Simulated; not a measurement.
# Fe: response to strain

Aim: deform Fe (zz strain of -2 %) and compute stress, forces and field gradients with PAW.

Method: DFT PBEsol, scalar-relativistic.

30 further runs of the same task are left out: 30 that didn't finish.

## Step 1: The starting structure

Symmetry: P-1, No. 2, triclinic system. The conventional cell has a = 2.415 Å, b = 2.647 Å, c = 4.273 Å, α = 89.96°, β = 89.90°, γ = 63.01°. Fe (site symmetry 1) has 12 Fe at 2.42 to 2.69 Å as nearest neighbours.

As a file:

```cif
data_structure
_symmetry_space_group_name_H-M 'P 1'
_symmetry_Int_Tables_number 1
_cell_length_a 2.4154
_cell_length_b 2.6470
_cell_length_c 4.2731
_cell_angle_alpha 89.958
_cell_angle_beta 89.903
_cell_angle_gamma 63.011
_cell_volume 24.34
loop_
_atom_site_label
_atom_site_type_symbol
_atom_site_fract_x
_atom_site_fract_y
_atom_site_fract_z
_atom_site_occupancy
Fe1 Fe 0.86300 0.77052 0.75000 1
Fe2 Fe 0.13700 0.22948 0.25000 1
```

Atoms are numbered in the order of the input: Fe1, Fe2.

## Step 2: The deformed structure

Space group P-1 before, P-1 after.

## Step 3: PAW on the default files

Input file input.yaml:

```yaml
crystal:
  lattice:
    - [2.4153734936, 0.0, 0.0]
    - [1.2012560615, 2.3586740141, 0.0]
    - [0.0072576999, -0.0001609533, 4.1876250192]
  atoms:
    - { symbol: Fe, position: [0.86300463, 0.77051534, 0.7500009], spin: 3.0 }
    - { symbol: Fe, position: [0.13699537, 0.22948466, 0.2499991], spin: 3.0 }
magnetization:
  spin_polarized: true
kpoints:
  mp_grid: { grid: [19, 17, 10] }
scf:
  occupations: { method: fermi_dirac, width: 0.05 }
hamiltonian:
  xc: pbesol
  pseudopotentials: { kind: paw }
output:
  forces: true
  stress: true
  eigenvalues: true
  efg: { contact_densities: true }
  write_density: true
  write_potential: true
  elf: true
  volumetric_format: npy
```

Run with:

```console
$ dft run input.yaml --threads 1 --pin off --max-ram 3072MiB --backend cpu --events-out ev --progress --plain --runs-dir out
```

Log:

```text
Engine: dft
Pseudopotentials: kind: paw
Pseudopotential: Fe, paw, valence charge 16, recommended cutoff 420 eV (normal)
Functional definition: PBEsol
  exchange = pbesol_x
  correlation = pbesol_c
Crystal: 2 atoms, lattice volume = 23.857 Å³
Basis set: ecut = 420 eV, 455 PW (Γ), exchange–correlation on 36×36×60 points (8 copies of the dense FFT grid, shifted against one another)
Bands: 23, of which v1, the nominal top of the filled ones, is band 16 counted from 1 (15 counted from 0)
Symmetry: 2 space group operations
Space group: P-1 (ITA 2), of the structure as read, at distance tolerance 2.9e-5 Å
Magnetic group: BNS 2.4 (UNI 4), of the structure as read, at distance tolerance 2.9e-5 Å
k-points: 1616 of 3230
Non-local potential: Fe, projectors of the file, l = 0: 3, l = 1: 2, l = 2: 3, l = 3: 1
PAW form: soft (Blöchl's): semilocal exchange-correlation on the pseudo side does not see the compensation charge
PAW frozen core: Fe, regenerated for the run's functional, and the local potential with it (the file was generated under x = pbe(κ = 0.804, μ = 0.2195149727645171), c = pbe(β = 0.06672455060314922))
PAW one-centre angular grid: Fe, 590 points (default); XC on 64 Gauss nodes
Initial density: superposition of atomic densities (chi_scale 0.1, normalization cell)
Starting moments: Σ|m| = 6 μB on 2 of 2 sites
Initial wavefunctions: pseudopotential atomic-orbital guess
Functional: x = pbesol(κ = 0.804, μ = 0.12345679012345678), c = pbesol(β = 0.046)
SCF iter   1: F=—  HF=-8897.487147 eV  |F-HF|=—  |Δ(HF+E_count)|=         —  Δρ=1.27e-1 (↑1.27e-1 ↓4.35e-2)  dr2=2.82e0  dr2_m=9.81e-1  M=4.322 μB ∫|m|=4.374 μB  β_m=0.30  ethr=3.10e-3  ⟨swp⟩=4.9  Hψ=272756  notcnv=0
Mixer restart at iter 1: flushing history
preconditioner: auto → none  [metal: Δε(μ)=0.000 eV  Ē_g=8.282 eV  σ=0.050 eV  W_gap=0.00  n_scr=4 (ndim 8)  ℏωp=30.4 eV  f_vac=0.000  D(μ)=3.62/eV (n_scr^D=54)  sad-step TF]
SCF iter   2: F=—  HF=-8896.352140 eV  |F-HF|=—  |Δ(HF+E_count)|=    1.14e0  Δρ=2.87e-2 (↑1.91e-2 ↓2.87e-2)  dr2=2.40e-1  dr2_m=5.63e-2  M=4.970 μB ∫|m|=5.040 μB  β_m=0.33  ethr=3.10e-3  ⟨swp⟩=3.0  Hψ=141776  notcnv=0  defer=4203
SCF iter   3: F=—  HF=-8896.628338 eV  |F-HF|=—  |Δ(HF+E_count)|=   2.76e-1  Δρ=1.86e-2 (↑1.86e-2 ↓1.50e-2)  dr2=1.53e-2  dr2_m=5.09e-2  M=5.097 μB ∫|m|=5.194 μB  β_m=0.53  ethr=7.51e-4  ⟨swp⟩=2.1  Hψ=104985  notcnv=0  defer=4204
SCF iter   4: F=—  HF=-8897.075700 eV  |F-HF|=—  |Δ(HF+E_count)|=   4.47e-1  Δρ=1.04e-2 (↑1.04e-2 ↓7.58e-3)  dr2=5.16e-3  dr2_m=1.56e-2  M=5.031 μB ∫|m|=5.156 μB  β_m=0.69  ethr=4.79e-5  ⟨swp⟩=2.9  Hψ=155273  notcnv=0  defer=4204
SCF iter   5: F=—  HF=-8897.237832 eV  |F-HF|=—  |Δ(HF+E_count)|=   1.62e-1  Δρ=1.07e-2 (↑1.07e-2 ↓1.59e-3)  dr2=1.99e-2  dr2_m=6.21e-3  M=5.017 μB ∫|m|=5.167 μB  β_m=0.82  ethr=1.61e-5  ⟨swp⟩=2.4  Hψ=144393  notcnv=0  defer=4332
SCF iter   6: F=—  HF=-8897.258971 eV  |F-HF|=—  |Δ(HF+E_count)|=   2.11e-2  Δρ=5.62e-4 (↑4.93e-4 ↓5.62e-4)  dr2=1.07e-4  dr2_m=1.49e-5  M=4.956 μB ∫|m|=5.117 μB  β_m=0.88  ethr=1.61e-5  ⟨swp⟩=2.1  Hψ=145883  notcnv=0  defer=4354
SCF iter   7: F=—  HF=-8897.259072 eV  |F-HF|=—  |Δ(HF+E_count)|=   1.01e-4  Δρ=9.40e-5 (↑8.14e-5 ↓9.40e-5)  dr2=4.94e-7  dr2_m=1.41e-6  M=4.957 μB ∫|m|=5.119 μB  β_m=0.89  ethr=3.34e-7  ⟨swp⟩=1.1  Hψ=83709  notcnv=0  defer=4353
SCF iter   8: F=—  HF=-8897.259078 eV  |F-HF|=—  |Δ(HF+E_count)|=   5.16e-6  Δρ=1.88e-5 (↑1.88e-5 ↓1.15e-5)  dr2=5.13e-8  dr2_m=3.43e-8  M=4.956 μB ∫|m|=5.119 μB  β_m=0.86  ethr=1.54e-9  ⟨swp⟩=2.4  Hψ=121864  notcnv=0  defer=4353
SCF iter   9: F=—  HF=-8897.259078 eV  |F-HF|=—  |Δ(HF+E_count)|=   4.37e-8  Δρ=1.17e-5 (↑1.17e-5 ↓6.94e-6)  dr2=1.03e-7  dr2_m=2.55e-9  M=4.956 μB ∫|m|=5.119 μB  β_m=0.68  ethr=1.60e-10  ⟨swp⟩=2.4  Hψ=116110  notcnv=0  defer=4353
SCF iter  10: F=-8897.259078 eV  HF=-8897.259078 eV  |F-HF|=1.45e-8  |Δ(HF+E_count)|=   2.37e-8  Δρ=6.95e-6 (↑6.95e-6 ↓2.98e-6)  dr2=1.76e-8  dr2_m=1.20e-9  M=4.956 μB ∫|m|=5.119 μB  ethr=1.60e-10  ⟨swp⟩=8.1  Hψ=433736  notcnv=0
SCF 1 converged in 10 iterations: F = -8897.259078 eV  dr2 = 1.76e-8
SCF converged after 10 iterations
Magnetization: 4.9562 μB (18.4781 up, 13.5219 down)
Absolute magnetization: 5.1191 μB (∫|ρ↑−ρ↓|, with the PAW one-centre terms)
Spin contamination: 0.0721 ħ² per cell (⟨S²⟩ above its minimum at these occupations)
Per-site moments (μB) at R_I (Å): [(2.485546691490963, 0.99634156611), (2.485546691490964, 0.99634156611)]
Free energy (F): -8897.259078 eV
Harris-Foulkes:  -8897.259078 eV  (|F-HF|=1.45e-8)
Internal energy: -8897.240885 eV  (E = F + TS)
E sigma→0 (E₀):  -8897.249981 eV
Entropy (-TS):   -0.018193 eV (-9.096 meV/atom)
Fermi energy:    17.486958 eV
--- Per-component energies (eV) ---
  E_band       = -454.459420
  E_kinetic    = 698.697270
  E_local      = -4260.586493  (includes V_loc(G=0)·N_el)
  E_nonlocal   = 443.085358
  E_hartree    = 1781.613291
  E_xc         = -232.963869
  E_vxc        = -301.165938  (∫ρ·V_xc dr)
  E_paw        = -2671.718395  (= ΣΔE_a)
  E_vpaw       = -597.728504  (= ΣTr[D̂ρ^β])
  E_aug_tail   = 0.001797  (compensation charges beyond the density's cutoff)
  E_ewald      = -4655.728247
  E_core_change = 0.358403  (= ΣΔE_core)
  E_smearing   = -0.018193  (= −TS)
  E_closure    = 0.000000  (closes the sum)
  Σ components = -8897.259078   (vs F -8897.259078, Δ=0.00e0)
--- Forces (eV/Å), atoms counted from 1 ---
  atom   1  Fe    -0.03295925     0.08872616     0.00007474
  atom   2  Fe     0.03295925    -0.08872616    -0.00007474
  max |Σ_I F_I| component: 0.00e0 eV/Å
--- Stress (GPa, compression-positive) ---
      -11.299305      -0.127843       0.071120
       -0.127850      -9.160361       0.000968
        0.071111       0.000968      -6.097372
  P = ⅓ Tr σ = -8.8523 GPa (-88.523 kbar)
--- PAW observables at the nuclei: V_zz in 10²¹ V/m², potentials from the cell's mean, atoms counted from 1 ---
  atom   1  Fe V_zz =    +0.732784   η = 0.5501   by run symmetry: allowed
            electrostatic potential = -3211.732185 V   contact ρ = 100351.351544 e/Å³   contact ρ_s (e/Å³): all electrons -4.295077, valence +1.974008
  atom   2  Fe V_zz =    +0.732784   η = 0.5501   by run symmetry: allowed
            electrostatic potential = -3211.732185 V   contact ρ = 100351.351544 e/Å³   contact ρ_s (e/Å³): all electrons -4.295077, valence +1.974008
--- Band table (eV; the first three rows and the last of 3232) ---
  k-point 0 ↑: bands = ["-70.4378", "-70.3757", "-36.7499", "-36.5153", "-36.4351", "-36.3914", "-36.3763", "-36.3657", "8.9299", "12.5834", "14.5618", "14.6856", "15.3372", "15.4661", "15.7408", "15.8009", "16.2845", "16.5244", "17.1885", "17.2005", "23.5563", "35.2600", "40.1004"]
  k-point 1 ↑: bands = ["-70.4363", "-70.3772", "-36.7414", "-36.5139", "-36.4369", "-36.3998", "-36.3760", "-36.3659", "9.0248", "12.5604", "14.5568", "14.6778", "15.3889", "15.4278", "15.6998", "15.7652", "16.3359", "16.5559", "16.8521", "17.1453", "24.0958", "35.3751", "39.4677"]
  k-point 2 ↑: bands = ["-70.4319", "-70.3816", "-36.7170", "-36.5103", "-36.4420", "-36.4236", "-36.3753", "-36.3667", "9.3054", "12.4608", "14.5555", "14.6572", "15.3198", "15.5110", "15.6161", "15.6825", "16.1221", "16.4489", "16.6257", "17.0207", "25.4412", "35.7060", "37.8824"]
  k-point 1615 ↓: bands = ["-67.4722", "-67.4375", "-33.9909", "-33.9330", "-33.7946", "-33.7067", "-33.6263", "-33.5878", "14.2726", "14.9037", "15.0575", "16.3696", "17.2466", "17.8278", "17.9960", "19.5273", "19.6198", "19.8691", "20.7802", "23.1372", "27.2714", "27.6893", "30.5944"]
```

Run time: 2 min. Hardware: 1 thread of Intel Xeon Platinum 8488C (Sapphire Rapids), shared host; peak memory 1.5 GiB.

In short: pressure -8.85 GPa; no gap; largest force 0.095 eV/Å; spin moments Fe1 2.49 μB; Vzz Fe1 0.73 (η = 0.55) (10²¹ V/m²).

Density in a lattice plane of the grid's cell (edges 2.42 and 4.19 Å, at 0.229 of the third edge), which holds Fe.

Ten even steps from ' ' (0.22 e/Å³) to '@' (31.70 e/Å³):
```
                            
                            
                            
                            
                            
                            
                            
                            
                            
                            
                            
  ....                      
..----::..                  
--**##**--..              ..
++%%@@##==::              ::
--**##**--..              ..
..----::..                  
    ..                      
                            
                            
```
Columns run along the first of these edges and rows up along the second, over one cell in 14 and 20 even steps from the bottom left corner. Atoms in the plane (fractional): Fe at (0.14, 0.25).

ELF in the same plane.

Ten even steps from ' ' (0.15) to '@' (0.87):
```
::::::::::::::::::::::::::::
----------::::::......::::::
::------::::....    ......::
::::::::::....          ....
::::::::::....          ....
::::::::::....          ....
::------::::......  ......::
----------::::::......::::::
::::::::::::::::::::::::::::
          ....::::::::::....
  ....        ..::::....    
::------::      ......      
==******==::..  ....    ..::
##%%@@%%**==::..........::==
##@@@@@@##++::..........--++
##%%@@%%**==::........  ::==
==******==::..  ....    ..::
::------..      ......      
    ..        ..::::::..    
          ....::::::::::....
```
Columns run along the first of these edges and rows up along the second, over one cell in 14 and 20 even steps from the bottom left corner. Atoms in the plane (fractional): Fe at (0.14, 0.25).

Both are smooth fields of the valence electrons: close to the nuclei they are not physical.

Spin density (up less down) in a lattice plane of the grid's cell (edges 2.42 and 4.19 Å, at 0.229 of the third edge), which holds Fe.

Values in e/Å³, 12 rows by 6 columns:
```
-0.01 -0.02 -0.01 -0.01 -0.01 -0.01
-0.01 -0.02 -0.01  0.01  0.02  0.00
-0.01 -0.01  0.00  0.02  0.03  0.02
-0.01 -0.02 -0.01  0.01  0.02  0.00
-0.01 -0.02 -0.01 -0.01 -0.01 -0.01
 0.02  0.03  0.02 -0.01 -0.02  0.00
 0.30  0.37  0.21  0.03  0.00  0.07
 1.56  2.48  0.92  0.08  0.01  0.20
 2.61  5.65  1.32  0.09  0.02  0.21
 1.55  2.62  0.91  0.08  0.01  0.19
 0.29  0.35  0.20  0.03  0.00  0.07
 0.02  0.02  0.01 -0.01 -0.02  0.00
```
Columns run along the first of these edges and rows up along the second, over one cell in 6 and 12 even steps from the bottom left corner. Atoms in the plane (fractional): Fe at (0.14, 0.25).

## Step 4: Stress and forces compared

Stress (GPa, compression positive):

| method | xx | yy | zz | yz | xz | xy |
| --- | --- | --- | --- | --- | --- | --- |
| PAW | -11.30 | -9.16 | -6.10 | 0.00 | 0.07 | -0.13 |

Forces (eV/Å):

| atom | PAW x | PAW y | PAW z |
| --- | --- | --- | --- |
| Fe1 | -0.033 | 0.089 | 0.000 |
| Fe2 | 0.033 | -0.089 | 0.000 |

```
method  pressure (GPa)  largest force (eV/Å)  moment Fe1 (μB)  Vzz Fe1 (10²¹ V/m²)  SCF cycles, all passes   time
   PAW           -8.85                 0.095             2.49                 0.73                      10  2 min
```

## Step 5: Summary of results

| quantity | value |
| --- | --- |
| pressure | PAW -8.85 GPa |
| largest shear or deviatoric stress (PAW) | 2.75 GPa |

**Reading.** The largest part of the stress beyond the pressure is 2.75 GPa in size, in the zz component; the atoms are carried along and not relaxed. No run of the undeformed cell stands beside it, so the pressure holds what the given cell had before the change. Other magnetic orders may lie lower; this is the state that the run reached.
